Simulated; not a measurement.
# C₂H₃ClFNOSi: a spread of methods and bases, part 2 of 2

Gaussian basis; the settings change from run to run.

### 6 wB97M-V/def2-TZVP

This run has a grid of angular degree 11, a point charge of 2.00 e beside it.

in.yaml

```yaml
crystal:
  periodic: [false, false, false]
  atoms:
    - {symbol: C, position_ang: [-1.546918, -0.479000, -0.140808]}
    - {symbol: Si, position_ang: [0.145923, -0.325730, 0.545957]}
    - {symbol: F, position_ang: [0.080822, 0.028428, 2.090503]}
    - {symbol: Cl, position_ang: [1.185230, -2.071266, 0.376559]}
    - {symbol: N, position_ang: [1.009586, 0.915361, -0.219737]}
    - {symbol: C, position_ang: [1.990861, 1.432739, -0.671801]}
    - {symbol: O, position_ang: [2.910100, 1.974165, -1.127542]}
    - {symbol: H, position_ang: [-2.102629, -1.260961, 0.380123]}
    - {symbol: H, position_ang: [-2.083277, 0.466138, -0.028010]}
    - {symbol: H, position_ang: [-1.506498, -0.731072, -1.202243]}
basis:
  gaussian: {orbitals: def2-TZVP, final_grid: {core_spheres: 5, valence_spheres: 4, degree: 11}, point_charges: [{charge: 2.00, position_ang: [7.133, 0.102, 0.650]}]}
hamiltonian: {xc: {name: wB97M-V}}
```

Launch:

```sh
dft run in.yaml --threads 2 --pin off --events-out ev --progress --plain --max-ram 32768MiB --backend cpu
```

Log, cut to the lines that bear on the results:

```text
Functional definition: wB97M-V
  name "wB97M-V"
  cite "Mardirossian & Head-Gordon, J. Chem. Phys. 144, 214110 (2016) doi:10.1063/1.4952647"
  cite "Becke, J. Chem. Phys. 107, 8554 (1997) doi:10.1063/1.475007"
  cite "Vydrov & Van Voorhis, J. Chem. Phys. 133, 244103 (2010) doi:10.1063/1.3521275"
  # Of w^i u^j: cxij and so on, Table III.
[...]
  gx(w, u) = 1 - cx + cx01*u + cx10*w
  gss(w, u) = css00 + css04*u^4 + css10*w + css20*w^2 + css43*w^4*u^3
  gos(w, u) = cos00 + cos10*w + (cos20 + cos21*u)*w^2 + (cos60 + cos61*u)*w^6
[...]
      + integral(e_c_pw_mod_opposite_spin*gos(b97_w_opposite, b97_u_opposite)) + vv10(b, c)
1469 factors; their error is unknown
317 factors; integrals over basis functions are off by at most 1.9e-5 eV
[...]
mean field -28783.31753847 eV, -1057.7674095055 hartree, gradient 3.6e-5 eV, S^2 0.000000; 0 other end points of the search recorded, 0 dependent functions left out
reference -28783.31758584 eV, -1057.7674112464 hartree; 35, 35 occupied and 212, 212 virtual orbitals, 1469 factors
Total energy: -28783.31758584 eV, -1057.7674112464 hartree
```

It took 8 s on 2 threads of AMD EPYC 7R13, shared host; peak memory 0.62 GiB.

### 7 LC-wPBE/ANO-RCC-VTZP

Options: atoms shaken by 0.08 Å, the search for lower states set to off.

in.yaml

```yaml
crystal:
  periodic: [false, false, false]
  atoms:
    - {symbol: C, position_ang: [-1.501374, -0.372997, -0.001540]}
    - {symbol: Si, position_ang: [0.243033, -0.301371, 0.546747]}
    - {symbol: F, position_ang: [0.084900, -0.019021, 2.258522]}
    - {symbol: Cl, position_ang: [1.019428, -1.991602, 0.329429]}
    - {symbol: N, position_ang: [1.094194, 0.944588, -0.376695]}
    - {symbol: C, position_ang: [1.913770, 1.522082, -0.669271]}
    - {symbol: O, position_ang: [2.879890, 2.038961, -1.165770]}
    - {symbol: H, position_ang: [-2.039023, -1.405197, 0.527166]}
    - {symbol: H, position_ang: [-2.009291, 0.459418, 0.054671]}
    - {symbol: H, position_ang: [-1.573232, -0.733595, -1.218537]}
basis:
  gaussian: {orbitals: ANO-RCC-VTZP}
hamiltonian: {xc: {name: LC-wPBE}}
scf: {lower_state_search: off}
output: {forces: true}
```

Launched as before.

Log, cut to the lines that bear on the results:

```text
Functional definition: LC-wPBE
  name "LC-wPBE"
  cite "Vydrov & Scuseria, J. Chem. Phys. 125, 234109 (2006) doi:10.1063/1.2409292"
  cite "Heyd & Scuseria, J. Chem. Phys. 120, 7274 (2004) doi:10.1063/1.1668634"
  cite "Ernzerhof & Perdew, J. Chem. Phys. 109, 3313 (1998) doi:10.1063/1.476928"
  cite "Perdew, Burke & Ernzerhof, Phys. Rev. Lett. 77, 3865 (1996) doi:10.1103/PhysRevLett.77.3865"
  parent pbe
[...]
1915 factors; their error is unknown
601 factors; integrals over basis functions are off by at most 2.9e-5 eV
[...]
mean field -28832.99722482 eV, -1059.5931043048 hartree, gradient 8.3e-6 eV, S^2 0.000000; 0 other end points of the search recorded, 0 dependent functions left out
[...]
reference -28832.99722484 eV, -1059.5931043053 hartree; 35, 35 occupied and 225, 225 virtual orbitals, 1915 factors
Total energy: -28832.99722484 eV, -1059.5931043053 hartree
Relativity: scalar
[...]
Atom 1 at     0.243033    -0.301371     0.546747 Å, force    -2.880351     4.192574     2.453532 eV/Å
Atom 2 at     0.084900    -0.019021     2.258522 Å, force     0.903447    -0.088736    -3.320713 eV/Å
Atom 3 at     1.019428    -1.991602     0.329429 Å, force     2.197178    -3.463357    -0.402443 eV/Å
Atom 4 at     1.094194     0.944588    -0.376695 Å, force   -19.035823   -13.611057     8.815369 eV/Å
Atom 5 at     1.913770     1.522082    -0.669271 Å, force    20.801669    12.960568    -9.010357 eV/Å
Atom 6 at     2.879890     2.038961    -1.165770 Å, force    -1.999258    -0.320610     1.500364 eV/Å
Atom 7 at    -2.039023    -1.405197     0.527166 Å, force     1.471751     3.505237    -1.241607 eV/Å
Atom 8 at    -2.009291     0.459418     0.054671 Å, force    -3.027101     4.240675     0.701148 eV/Å
Atom 9 at    -1.573232    -0.733595    -1.218537 Å, force     0.520413     1.184026     3.459436 eV/Å
Dipole moment:    -0.570397    -0.430173    -0.110725 e Å
Checks for a lower state left out: stability, starts, cluster_reference, orbital_swaps, neighbouring_geometries, increment
```

Run time: 18 s. Hardware: 2 threads of AMD EPYC 7R13, shared host; peak memory 0.95 GiB.

Largest force 26.113 eV/Å, dipole 3.47 D.

### 8 wPBEh/def2-mTZVPP

Set apart from the defaults: finite nuclei.

in.yaml

```yaml
crystal:
  periodic: [false, false, false]
  atoms:
    - {symbol: C, position_ang: [-1.546918, -0.479000, -0.140808]}
    - {symbol: Si, position_ang: [0.145923, -0.325730, 0.545957]}
    - {symbol: F, position_ang: [0.080822, 0.028428, 2.090503]}
    - {symbol: Cl, position_ang: [1.185230, -2.071266, 0.376559]}
    - {symbol: N, position_ang: [1.009586, 0.915361, -0.219737]}
    - {symbol: C, position_ang: [1.990861, 1.432739, -0.671801]}
    - {symbol: O, position_ang: [2.910100, 1.974165, -1.127542]}
    - {symbol: H, position_ang: [-2.102629, -1.260961, 0.380123]}
    - {symbol: H, position_ang: [-2.083277, 0.466138, -0.028010]}
    - {symbol: H, position_ang: [-1.506498, -0.731072, -1.202243]}
basis:
  gaussian: {orbitals: def2-mTZVPP, nuclear_model: gaussian}
hamiltonian: {xc: {name: wPBEh}}
output: {forces: true}
```

The command is unchanged.

Log, cut to the lines that bear on the results:

```text
Functional definition: wPBEh
  name "wPBEh"
  cite "Heyd, Scuseria & Ernzerhof, J. Chem. Phys. 118, 8207 (2003) doi:10.1063/1.1564060"
  cite "Krukau, Vydrov, Izmaylov & Scuseria, J. Chem. Phys. 125, 224106 (2006) doi:10.1063/1.2404663"
  cite "Heyd & Scuseria, J. Chem. Phys. 120, 7274 (2004) doi:10.1063/1.1668634"
  cite "Ernzerhof & Perdew, J. Chem. Phys. 109, 3313 (1998) doi:10.1063/1.476928"
  cite "Perdew, Burke & Ernzerhof, Phys. Rev. Lett. 77, 3865 (1996) doi:10.1103/PhysRevLett.77.3865"
  parent pbe
[...]
1539 factors; their error is unknown
119 factors; integrals over basis functions are off by at most 4.6e-7 eV
[...]
mean field -28770.96922806 eV, -1057.3136174679 hartree, gradient 2.7e-5 eV, S^2 0.000000; 0 other end points of the search recorded, 0 dependent functions left out
[...]
Atom 0 at    -1.546918    -0.479000    -0.140808 Å, force    -0.057400    -0.005668    -0.024168 eV/Å
Atom 1 at     0.145923    -0.325730     0.545957 Å, force    -0.103592     0.036717    -0.151830 eV/Å
Atom 2 at     0.080822     0.028428     2.090503 Å, force    -0.008828     0.066262     0.266384 eV/Å
Atom 3 at     1.185230    -2.071266     0.376559 Å, force     0.135950    -0.231071    -0.014476 eV/Å
Atom 4 at     1.009586     0.915361    -0.219737 Å, force     0.065587     0.148722    -0.062601 eV/Å
Atom 5 at     1.990861     1.432739    -0.671801 Å, force    -0.083410    -0.079992     0.051506 eV/Å
Atom 6 at     2.910100     1.974165    -1.127542 Å, force     0.095144     0.066111    -0.051311 eV/Å
Atom 7 at    -2.102629    -1.260961     0.380123 Å, force    -0.015579    -0.008566     0.004581 eV/Å
Atom 8 at    -2.083277     0.466138    -0.028010 Å, force    -0.016071     0.012280    -0.000163 eV/Å
Atom 9 at    -1.506498    -0.731072    -1.202243 Å, force    -0.011801    -0.004793    -0.017920 eV/Å
Dipole moment:    -0.482286    -0.085572    -0.163959 e Å
```

Run time: 5.5 s. Hardware: 2 threads of AMD EPYC 7R13, shared host.

Largest force 0.275 eV/Å, dipole 2.48 D.

### 9 RPBE/6-31G

Changes to in.yaml since step 8:

```diff
@@ -14,4 +14,4 @@
 basis:
-  gaussian: {orbitals: def2-mTZVPP, nuclear_model: gaussian}
-hamiltonian: {xc: {name: wPBEh}}
+  gaussian: {orbitals: 6-31G}
+hamiltonian: {xc: {name: RPBE}}
 output: {forces: true}
```

The command is unchanged.

Log, cut to the lines that bear on the results:

```text
Functional definition: RPBE
  name "RPBE"
  cite "Hammer, Hansen & Nørskov, Phys. Rev. B 59, 7413 (1999) doi:10.1103/PhysRevB.59.7413"
  cite "Perdew, Burke & Ernzerhof, Phys. Rev. Lett. 77, 3865 (1996) doi:10.1103/PhysRevLett.77.3865"
[...]
912 factors; integrals over basis functions are off by at most 2.0e-4 eV
[...]
mean field -28773.49828193 eV, -1057.4065584833 hartree, gradient 6.6e-5 eV, S^2 0.000000; 0 other end points of the search recorded, 0 dependent functions left out
[...]
reference -28773.49831382 eV, -1057.4065596553 hartree; 35, 35 occupied and 42, 42 virtual orbitals, 912 factors
Total energy: -28773.49831382 eV, -1057.4065596553 hartree
Atom 0 at    -1.546918    -0.479000    -0.140808 Å, force    -0.633272    -0.096164    -0.282355 eV/Å
Atom 1 at     0.145923    -0.325730     0.545957 Å, force    -1.356407     0.221817    -2.848531 eV/Å
Atom 2 at     0.080822     0.028428     2.090503 Å, force    -0.186760     1.024820     4.543063 eV/Å
Atom 3 at     1.185230    -2.071266     0.376559 Å, force     1.456714    -2.443902    -0.259726 eV/Å
Atom 4 at     1.009586     0.915361    -0.219737 Å, force    -1.012430    -0.164277     0.133151 eV/Å
Atom 5 at     1.990861     1.432739    -0.671801 Å, force    -1.594026    -0.767044     0.812296 eV/Å
Atom 6 at     2.910100     1.974165    -1.127542 Å, force     3.799430     2.256061    -1.904285 eV/Å
Atom 7 at    -2.102629    -1.260961     0.380123 Å, force    -0.239888    -0.239453     0.131933 eV/Å
Atom 8 at    -2.083277     0.466138    -0.028010 Å, force    -0.183692     0.283984     0.023721 eV/Å
Atom 9 at    -1.506498    -0.731072    -1.202243 Å, force    -0.049669    -0.075842    -0.349267 eV/Å
Dipole moment:    -0.534608    -0.004314    -0.253496 e Å
```

Wall time 1.6 s (2 threads of AMD EPYC 7R13, shared host).

Largest force 4.812 eV/Å, dipole 2.84 D.

### 10 revPBE0/aug-cc-pVTZ

Set apart from the defaults: multiplicity 3, D4 dispersion.

Changes to in.yaml since step 9:

```diff
@@ -14,4 +14,4 @@
 basis:
-  gaussian: {orbitals: 6-31G}
-hamiltonian: {xc: {name: RPBE}}
-output: {forces: true}
+  gaussian: {orbitals: aug-cc-pVTZ}
+magnetization: {spin_polarized: true, initial_magnetization: 2}
+hamiltonian: {xc: {name: revPBE0}, dispersion: d4}
```

Launch:

```sh
dft run in.yaml --threads 2 --pin off --events-out ev --progress --plain --max-ram 32768MiB --backend cuda --devices 0, --max-vram 18GiB
```

Log, cut to the lines that bear on the results:

```text
Functional definition: revPBE0
  name "revPBE0"
  cite "Zhang & Yang, Phys. Rev. Lett. 80, 890 (1998) doi:10.1103/PhysRevLett.80.890"
  cite "Adamo & Barone, J. Chem. Phys. 110, 6158 (1999) doi:10.1063/1.478522"
  cite "Perdew, Burke & Ernzerhof, Phys. Rev. Lett. 77, 3865 (1996) doi:10.1103/PhysRevLett.77.3865"
[...]
1951 factors; their error is unknown
[...]
mean field -28771.96424207 eV, -1057.3501835582 hartree, gradient 3.8e-6 eV, S^2 2.007190; 6 other end points of the search recorded, 0 dependent functions left out
reference -28771.96432593 eV, -1057.3501866402 hartree; 36, 34 occupied and 363, 365 virtual orbitals, 1951 factors
Total energy: -28772.60547678 eV, -1057.3737484990 hartree
```

Run time: 20 s. Hardware: 1 × H100 (card shared with other runs) with 2 threads of AMD EPYC 7R13, shared host; peak host memory 1 GiB.

⟨S²⟩ 2.007.

### 11 The runs in one table

| level | charge | multiplicity | geometry | functions | energy (eV) | time |
| --- | --- | --- | --- | --- | --- | --- |
| B97M-V/def2-SVPD | 1 | 2 | scaled | 181 | -28750.527 | 3.4 min |
| wB97X/cc-pVDZ | 0 | 1 | relaxed | 121 | -28779.717 | 27 s |
| B97M-V/def2-TZVPP | 1 | 2 | relaxed | 281 | -28768.591 | 67 s |
| PBEsol/def2-mTZVP | 0 | 1 | shaken | 153 | -28704.925 | 2.4 s |
| wB97M-V/def2-TZVP | 0 | 1 | relaxed, point charge | 247 | -28783.318 | 8 s |
| LC-wPBE/ANO-RCC-VTZP | 0 | 1 | shaken | 260 | -28832.997 | 18 s |
| wPBEh/def2-mTZVPP | 0 | 1 | relaxed | 179 | -28770.969 | 5.5 s |
| RPBE/6-31G | 0 | 1 | relaxed | 77 | -28773.498 | 1.6 s |
| revPBE0/aug-cc-pVTZ | 0 | 3 | relaxed | 399 | -28772.605 | 20 s |

### 12 Outcome

This closing draws on all 2 parts.

```
                                         quantity                      value
                                             runs                          9
                                         quickest          RPBE/6-31G, 1.6 s
                                          slowest  B97M-V/def2-SVPD, 3.4 min
spread of total energies, same state and geometry                     8.7 eV
                  dipole, same state and geometry             2.46 to 2.84 D
```

What this shows: B97M-V/def2-SVPD took 132 times as long as RPBE/6-31G. The jobs differ in tasks and options as well as level. At the PBE0-D4/def2-TZVP geometry and in the same state, runs without warnings or point charges leave forces up to 4.81 eV/Å (RPBE/6-31G), against 26.1 eV/Å where the atoms were moved. At that geometry and state the dipole changes by 16 % between the lowest and highest value.
